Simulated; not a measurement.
# BiSe: the cost of one run

Program: an electronic-structure code. Level of theory: DFT PBE, scalar-relativistic, plane waves, PAW. These are calculated values, not measurements.

## Step 1: The system as given

It takes space group Fm-3m (No. 225, cubic). Conventional cell: a = 6.160 Å, b = 6.160 Å, c = 6.160 Å, α = 90.00°, β = 90.00°, γ = 90.00°. Bi (site symmetry m-3m) has 6 Se at 3.08 Å as nearest neighbours. Around Se (site symmetry m-3m) lie 6 Bi at 3.08 Å.

Coordinates:

```cif
data_structure
_symmetry_space_group_name_H-M 'P 1'
_symmetry_Int_Tables_number 1
_cell_length_a 4.3559
_cell_length_b 4.3559
_cell_length_c 4.3559
_cell_angle_alpha 60.000
_cell_angle_beta 60.000
_cell_angle_gamma 60.000
_cell_volume 58.44
loop_
_atom_site_label
_atom_site_type_symbol
_atom_site_fract_x
_atom_site_fract_y
_atom_site_fract_z
_atom_site_occupancy
Bi1 Bi 0.00000 0.00000 0.00000 1
Se1 Se 0.50000 0.50000 0.50000 1
```

The structure comes from the Materials Project (structure only).

## Step 5: Setting up the map

The energy is mapped over two homogeneous strains (x along [1 0 0], y along [0 1 0], z along [0 0 1] of the conventional cell).

- engineering shear strain xz: 7 values from −30 to 30 %
- normal strain along z: 7 values from −7.00 to 7.00 %

Nothing else is relaxed (symmetry fixes all fractional coordinates). Energies count from the relaxed crystal. Points are written as (first, second).

(The set-up runs are not shown.)

## Step 6: The run at (−10 %, −2.33 %)

input.yaml reads:

```yaml
crystal:
  lattice:
    - [-0.15400295, 3.080059, 3.0082936253]
    - [2.92605605, 0.0, 2.8542906753]
    - [3.080059, 3.080059, -0.15400295]
  atoms:
    - { symbol: Bi, position: [0.0, 0.0, 0.0] }
    - { symbol: Se, position: [0.5, 0.5, 0.5] }
basis:
  ecutwfc: 420
kpoints:
  mp_grid: { grid: [12, 12, 12] }
hamiltonian:
  xc: pbe
scf:
  occupations: { method: gaussian, width: 0.15 }
output:
  forces: true
  stress: true
  eigenvalues: true
```

Run with:

```bash
$ dft run input.yaml --threads 1 --pin off --max-ram 2048MiB --backend cpu --events-out ev --progress --plain --runs-dir out
```

Q: Estimate wall time and peak memory on 1 thread of Arm Neoverse N1, shared host.

About 53 s, with a peak of 0.69 GiB.
